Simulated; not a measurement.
# YRh2: guest atoms put in, part 2 of 3

Aim: for YRh2, test it as a host for H.

DFT PBE, scalar-relativistic, plane waves, PAW. The steps go on from the part before.

**10. More of the same log: 1 H put on empty site 2 of 1 host cells, relaxed**

The log, continued:

```text
Crystal: 7 atoms, lattice volume = 111.708 Å³
iter 1 solved again at ethr=2.11e-7 eV; its pass at ethr=3.10e-3 eV (dr2=1.92e-4 eV) is discarded
SCF iter   1: F=—  HF=-33329.126626 eV  |F-HF|=—  |Δ(HF+E_count)|=         —  Δρ=6.04e-4  dr2=2.07e-4  ethr=2.11e-7  ⟨swp⟩=3.0  Hψ=3039  notcnv=0
preconditioner: auto → Kerker (q_TF=auto, 2.637 Å⁻¹)  [metal: Δε(μ)=0.041 eV  Ē_g=9.033 eV  σ=0.100 eV  W_gap=0.22  n_scr=26 (ndim 8)  ℏωp=26.1 eV  f_vac=0.000  D(μ)=6.03/eV (n_scr^D=58)]
SCF iter   2: F=—  HF=-33329.126593 eV  |F-HF|=—  |Δ(HF+E_count)|=   3.28e-5  Δρ=3.31e-4  dr2=7.21e-5  ethr=2.11e-7  ⟨swp⟩=1.1  Hψ=716  notcnv=0
SCF iter   3: F=—  HF=-33329.126561 eV  |F-HF|=—  |Δ(HF+E_count)|=   3.23e-5  Δρ=4.54e-5  dr2=2.11e-6  ethr=7.92e-8  ⟨swp⟩=2.0  Hψ=1030  notcnv=0
SCF iter   4: F=—  HF=-33329.126561 eV  |F-HF|=—  |Δ(HF+E_count)|=   3.56e-7  Δρ=1.16e-5  dr2=1.51e-7  ethr=2.32e-9  ⟨swp⟩=2.0  Hψ=1032  notcnv=0
iter 5 did not close the SCF: its close was put off for the readings that it lacked (scf_convergence_deferred on its scf_iter line)
SCF iter   5: F=-33329.126561 eV  HF=-33329.126561 eV  |F-HF|=1.50e-8  |Δ(HF+E_count)|=   1.04e-8  Δρ=4.84e-6  dr2=3.13e-8  ethr=1.66e-10  ⟨swp⟩=2.0  Hψ=1228  notcnv=0
SCF iter   6: F=-33329.126561 eV  HF=-33329.126561 eV  |F-HF|=1.77e-9  |Δ(HF+E_count)|=   5.26e-9  Δρ=1.51e-6  dr2=3.26e-9  ethr=3.44e-11  ⟨swp⟩=2.0  Hψ=2139  notcnv=0
SCF 6 converged in 6 iterations: F = -33329.126561 eV  dr2 = 3.26e-9
relax step   6: F+E_penalty+E_count = -33329.12656061 eV  Δ(F+E_penalty+E_count) = -2.823e-4 eV  max|allowed force component| = 8.749e-4 eV/Å  Δτ_max = 0.0063 Å  P = +0.003 GPa  Ω = 111.708 Å³  energy of the carried Pulay correction = +1.998e-3 eV  (6 SCF iters, dr2 threshold 9.30e-8 eV, accepted)
Initial wavefunctions: pseudopotential atomic-orbital guess (no wavefunctions were taken with the density)
iter 1 solved again at ethr=2.24e-7 eV; its pass at ethr=3.10e-3 eV (dr2=2.04e-4 eV) is discarded
SCF iter   1: F=—  HF=-33329.124431 eV  |F-HF|=—  |Δ(HF+E_count)|=         —  Δρ=9.83e-5  dr2=1.73e-6  ethr=2.24e-7  ⟨swp⟩=3.0  Hψ=3963  notcnv=0
preconditioner: auto → Kerker (q_TF=auto, 2.637 Å⁻¹)  [metal: Δε(μ)=0.040 eV  Ē_g=9.033 eV  σ=0.100 eV  W_gap=0.22  n_scr=26 (ndim 8)  ℏωp=26.1 eV  f_vac=0.000  D(μ)=6.04/eV (n_scr^D=58)]
SCF iter   2: F=—  HF=-33329.124421 eV  |F-HF|=—  |Δ(HF+E_count)|=   1.01e-5  Δρ=4.98e-5  dr2=3.91e-7  ethr=1.91e-9  ⟨swp⟩=2.3  Hψ=1173  notcnv=0
SCF iter   3: F=—  HF=-33329.124421 eV  |F-HF|=—  |Δ(HF+E_count)|=   4.82e-7  Δρ=5.83e-6  dr2=7.75e-9  ethr=4.29e-10  ⟨swp⟩=2.0  Hψ=1298  notcnv=0
iter 4 did not close the SCF: its close was put off for the readings that it lacked (scf_convergence_deferred on its scf_iter line)
SCF iter   4: F=-33329.124421 eV  HF=-33329.124421 eV  |F-HF|=3.64e-11  |Δ(HF+E_count)|=   1.20e-8  Δρ=5.80e-7  dr2=1.93e-10  ethr=8.51e-12  ⟨swp⟩=2.2  Hψ=1158  notcnv=0
iter 5 did not close the SCF: its close was put off for the readings that it lacked (scf_convergence_deferred on its scf_iter line)
SCF iter   5: F=-33329.124421 eV  HF=-33329.124421 eV  |F-HF|=1.46e-11  |Δ(HF+E_count)|=  1.09e-10  Δρ=1.40e-7  dr2=2.24e-11  ethr=1.00e-12  ⟨swp⟩=1.0  Hψ=715  notcnv=0
SCF iter   6: F=-33329.124421 eV  HF=-33329.124421 eV  |F-HF|=7.28e-12  |Δ(HF+E_count)|=  1.46e-11  Δρ=3.66e-8  dr2=2.42e-12  ethr=1.00e-12  ⟨swp⟩=2.0  Hψ=1592  notcnv=0
SCF 7 converged in 6 iterations: F = -33329.124421 eV  dr2 = 2.42e-12
relax step   7: F+E_penalty+E_count = -33329.12442110 eV  Δ(F+E_penalty+E_count) = +2.140e-3 eV  max|allowed force component| = 8.938e-4 eV/Å  Δτ_max = 0.0000 Å  P = +0.008 GPa  Ω = 111.708 Å³  stress off target by 8.37e-3 GPa  SCF on the basis re-selected at this cell (its energy is not comparable with the rows above)  (6 SCF iters)
basis re-selected at this cell: Δ(F+E_penalty+E_count) = +2.140e-3 eV, ΔP = +0.005 GPa vs the last step (what re-selecting the basis moved, of the pressure what is left beyond the Pulay correction that the steps carried, after the strain that the cell walked since its last selection, with what the two solves' SCF thresholds leave and, on support functions, any second-order correction that the steps lacked; it is no measure of the basis error at this ecutwfc). This SCF's stress stands 8.37e-3 GPa from its target on what of the cell is left free (relax.cell.stress_tol is 2.40e-1 GPa) and its largest allowed force component is 8.94e-4 eV/Å (relax.f_tol is 3.25e-2 eV/Å): within both
SCF converged after 6 iterations
Free energy (F): -33329.124421 eV
Harris-Foulkes:  -33329.124421 eV  (|F-HF|=7.28e-12)
Internal energy: -33329.094240 eV  (E = F + TS)
E sigma→0 (E₀):  -33329.109330 eV
Entropy (-TS):   -0.030181 eV (-4.312 meV/atom)
Fermi energy:    16.598000 eV
--- Per-component energies (eV) ---
  E_band       = -776.359767
  E_kinetic    = 2921.889100
  E_local      = -9567.087155  (includes V_loc(G=0)·N_el)
  E_nonlocal   = 1521.164616
  E_hartree    = 3534.737986
  E_xc         = -1246.271611
  E_vxc        = -1527.989897  (∫ρ·V_xc dr)
  E_paw        = -20000.076100  (= ΣΔE_a)
  E_vpaw       = -1193.814947  (= ΣTr[D̂ρ^β])
  E_aug_tail   = 0.002471  (compensation charges beyond the density's cutoff)
  E_ewald      = -10493.453547
  E_smearing   = -0.030181  (= −TS)
  E_closure    = 0.000000  (closes the sum)
  Σ components = -33329.124421   (vs F -33329.124421, Δ=0.00e0)
--- Forces (eV/Å), atoms counted from 1 ---
  atom   1  Y      0.00048511    -0.00048511    -0.00048511
  atom   2  Y     -0.00024499     0.00024499     0.00024499
  atom   3  Rh    -0.00030086     0.00058921     0.00058921
  atom   4  Rh     0.00089393    -0.00089393    -0.00089393
  atom   5  Rh    -0.00058921     0.00030086     0.00058921
  atom   6  Rh    -0.00058921     0.00058921     0.00030086
  atom   7  H      0.00034589    -0.00034589    -0.00034589
  max |Σ_I F_I| component: 6.53e-7 eV/Å
--- Stress (GPa, compression-positive) ---
        0.008317       0.000055       0.000055
        0.000055       0.008317      -0.000055
        0.000055      -0.000055       0.008317
  P = ⅓ Tr σ = 0.0083 GPa (0.083 kbar)
--- Band table (eV; the first three rows and the last of 13) ---
  k-point 0: bands = ["-61.6828", "-61.6186", "-61.6186", "-61.4223", "-30.0621", "-29.6698", "-29.6698", "-29.6611", "-29.5135", "-29.5135", "-29.3903", "-29.3903", "-29.3132", "-29.2529", "-29.2065", "-29.2065", "-25.9053", "-25.7871", "-6.1345", "-6.0252", "-6.0252", "-5.7339", "-5.7314", "-5.7314", "8.2349", "11.0594", "11.3209", "12.1821", "12.1821", "13.0259", "13.0259", "13.1462", "13.3135", "13.3135", "15.1708", "15.5468", "15.5468", "15.6347", "15.6347", "15.7287", "15.7971", "15.8536", "15.8536", "16.2104", "16.2104", "17.0757", "17.0757", "17.7408", "17.7408", "17.7451", "17.9239", "18.8673", "18.8689", "18.8689", "21.7482"]
  k-point 1: bands = ["-61.6757", "-61.6253", "-61.6186", "-61.4227", "-30.0050", "-29.6795", "-29.6418", "-29.6387", "-29.5131", "-29.5048", "-29.4361", "-29.4047", "-29.3317", "-29.2754", "-29.2199", "-29.2064", "-25.8928", "-25.7982", "-6.1425", "-6.0384", "-6.0278", "-5.7456", "-5.7165", "-5.7136", "8.5808", "11.3397", "11.7487", "12.3702", "12.4817", "12.9229", "13.1217", "13.2330", "13.4181", "13.4395", "14.1828", "14.8768", "15.0383", "15.0958", "15.1962", "15.6263", "15.6281", "15.7856", "15.8429", "16.1443", "16.2422", "17.0892", "17.3841", "17.4285", "17.7557", "17.9281", "18.1110", "18.6820", "18.7545", "19.9478", "21.3408"]
  k-point 2: bands = ["-61.6658", "-61.6348", "-61.6186", "-61.4232", "-29.9291", "-29.7016", "-29.6222", "-29.5973", "-29.5112", "-29.4904", "-29.4871", "-29.4358", "-29.3451", "-29.3127", "-29.2253", "-29.2064", "-25.8768", "-25.8127", "-6.1507", "-6.0503", "-6.0436", "-5.7405", "-5.7031", "-5.6980", "8.9896", "11.5731", "12.4934", "12.5999", "12.8083", "12.8460", "13.1794", "13.5183", "13.6643", "13.9552", "13.9926", "14.0895", "14.1353", "14.3207", "14.3969", "14.4803", "15.5919", "15.6744", "15.7330", "15.9821", "16.1284", "17.4481", "17.6771", "17.8585", "18.0211", "18.1798", "18.3085", "18.8367", "18.8858", "19.2297", "21.2310"]
  k-point 12: bands = ["-61.6795", "-61.6186", "-61.6186", "-61.4257", "-30.0199", "-29.6607", "-29.6607", "-29.5345", "-29.4663", "-29.4663", "-29.4301", "-29.3888", "-29.3888", "-29.3132", "-29.2665", "-29.2665", "-25.8686", "-25.8215", "-6.1237", "-6.0594", "-6.0594", "-5.7571", "-5.6927", "-5.6927", "8.5257", "12.0251", "12.5176", "12.5176", "12.6232", "12.8186", "13.5406", "13.5406", "13.8691", "14.1237", "14.1237", "14.3266", "14.3266", "14.3472", "14.6274", "14.6274", "15.6218", "15.6218", "15.7201", "15.9488", "15.9488", "16.1905", "17.6251", "17.6251", "17.7451", "18.2673", "18.2673", "18.8556", "18.8556", "18.9504", "21.7226"]
--- Relaxed structure (6 steps of the walk, 5 accepted, 1 SCFs on fresh bases) ---
  F+E_penalty+E_count = -33329.12442110 eV   max|allowed force component| = 8.938e-4 eV/Å   (the final SCF, on the basis selected at the relaxed cell)
  cell:  # Å, volume = 111.7077 Å³
    - [-0.019770116585899083, 3.8324423386562207, 3.8324423386562207]
    - [3.8126722220703213, 6.938893903907228e-18, 3.8126722220703213]
    - [3.8126722220703213, 3.8126722220703213, 1.214306433183765e-17]
  atoms:
    - { symbol: Y, position: [-0.01817379522898946, 0.006057931742996417, 0.0060579317429964195] }
    - { symbol: Y, position: [0.2503981103853241, 0.2498672965382253, 0.24986729653822526] }
    - { symbol: Rh, position: [0.6365597319477369, 0.615712447324035, 0.6157124473240352] }
    - { symbol: Rh, position: [0.13071508959139827, 0.6230949701362006, 0.6230949701362007] }
    - { symbol: Rh, position: [0.6365597319477365, 0.6157124473240352, 0.13201537340419311] }
    - { symbol: Rh, position: [0.6365597319477365, 0.13201537340419311, 0.6157124473240352] }
    - { symbol: H, position: [0.4773813994090568, 0.8408728668636477, 0.8408728668636477] }
```

Run time: 23 s. Hardware: 2 threads of Arm Neoverse V2, shared host; peak memory 0.41 GiB.

Step by step:

| step | energy from step 1 (eV/cell) | largest force component (eV/Å) | pressure (GPa) | volume (Å³) |
| --- | --- | --- | --- | --- |
| 1 | 0.0000 | 1.5423 | -4.10 | 116.16 |
| 2x | 0.1433 | 0.9803 | 12.85 | 104.42 |
| 3 | -0.2645 | 0.3504 | -0.77 | 112.49 |
| 4 | -0.2793 | 0.1002 | -0.20 | 111.82 |
| 5 | -0.2804 | 0.0386 | 0.03 | 111.71 |
| 6 | -0.2807 | 0.0009 | 0.00 | 111.71 |
| 7 | -0.2785 | 0.0009 | 0.01 | 111.71 |

Step 1 is the start. Step 7 repeats the geometry before on a plane-wave basis chosen anew for that cell, so the energy can jump there without any move; the table keeps such jumps. 1 step was tried and not accepted (marked x).

| input's cell | before | after | change |
| --- | --- | --- | --- |
| a (Å) | 5.477 | 5.420 | -1.0 % |
| b (Å) | 5.477 | 5.392 | -1.5 % |
| c (Å) | 5.477 | 5.392 | -1.5 % |
| β (°) | 60.00 | 60.17 | +0.17° |
| γ (°) | 60.00 | 60.17 | +0.17° |
| volume (Å³/atom) | 16.59 | 15.96 | -3.8 % |

Largest move: H7, 0.10 Å, apart from the change of the cell.

**11. Full relaxation**

Input file input.yaml:

```yaml
crystal:
  lattice:
    - [-0.0197701166, 3.8324423387, 3.8324423387]
    - [3.8126722221, 0.0, 3.8126722221]
    - [3.8126722221, 3.8126722221, 0.0]
  atoms:
    - { symbol: "Y", position: [-0.0181737952, 0.0060579317, 0.0060579317] }
    - { symbol: "Y", position: [0.2503981104, 0.2498672965, 0.2498672965] }
    - { symbol: Rh, position: [0.6365597319, 0.6157124473, 0.6157124473] }
    - { symbol: Rh, position: [0.1307150896, 0.6230949701, 0.6230949701] }
    - { symbol: Rh, position: [0.6365597319, 0.6157124473, 0.1320153734] }
    - { symbol: Rh, position: [0.6365597319, 0.1320153734, 0.6157124473] }
    - { symbol: H, position: [0.4773813994, 0.8408728669, 0.8408728669] }
basis:
  ecutwfc: 420
kpoints:
  mp_grid: { grid: [8, 6, 6] }
hamiltonian:
  xc: pbe
scf:
  occupations: { method: gaussian, width: 0.1 }
output:
  forces: true
  stress: true
  eigenvalues: true
relax:
  adjacent_minimum: "off"
  f_tol: 0.025
  max_steps: 70
  cell: { stress_tol: 0.12 }
```

Launch:

```
> dft run input.yaml --threads 2 --pin off --max-ram 5120MiB --backend cpu --events-out ev --progress --plain --runs-dir out
```

What it wrote (excerpt; [...] marks lines left out):

```text
Warning: crystal.symmetry: narrowed to the stabiliser of the k-point mesh — unitary ops 6 → 2; excluded 4 operations that carry a point of the 8×6×6 mesh (shift [0, 0, 0]) off the mesh (the run samples exactly the mesh kpoints.mp_grid names, as under crystal.symmetry.detect: false, and [...]
Warning: RAYON_NUM_THREADS=2 ignored (pool sized by the plan → 2); use --threads N
[...]
[... 3 set-up lines as earlier in the session ...]
[...]
relax step   3: F+E_penalty+E_count = -33329.17736110 eV  Δ(F+E_penalty+E_count) = -6.370e-4 eV  max|allowed force component| = 1.280e-2 eV/Å  Δτ_max = 0.0107 Å  P = +0.026 GPa  Ω = 111.581 Å³  energy of the carried Pulay correction = +6.087e-5 eV  (6 SCF iters, dr2 threshold 6.17e-7 eV, accepted)
[...]
SCF iter   1: F=—  HF=-33329.177296 eV  |F-HF|=—  |Δ(HF+E_count)|=         —  Δρ=3.09e-5  dr2=3.58e-8  ethr=2.48e-7  ⟨swp⟩=3.0  Hψ=26721  notcnv=0
[...]
```

(Part 2 of 3 ends here.)
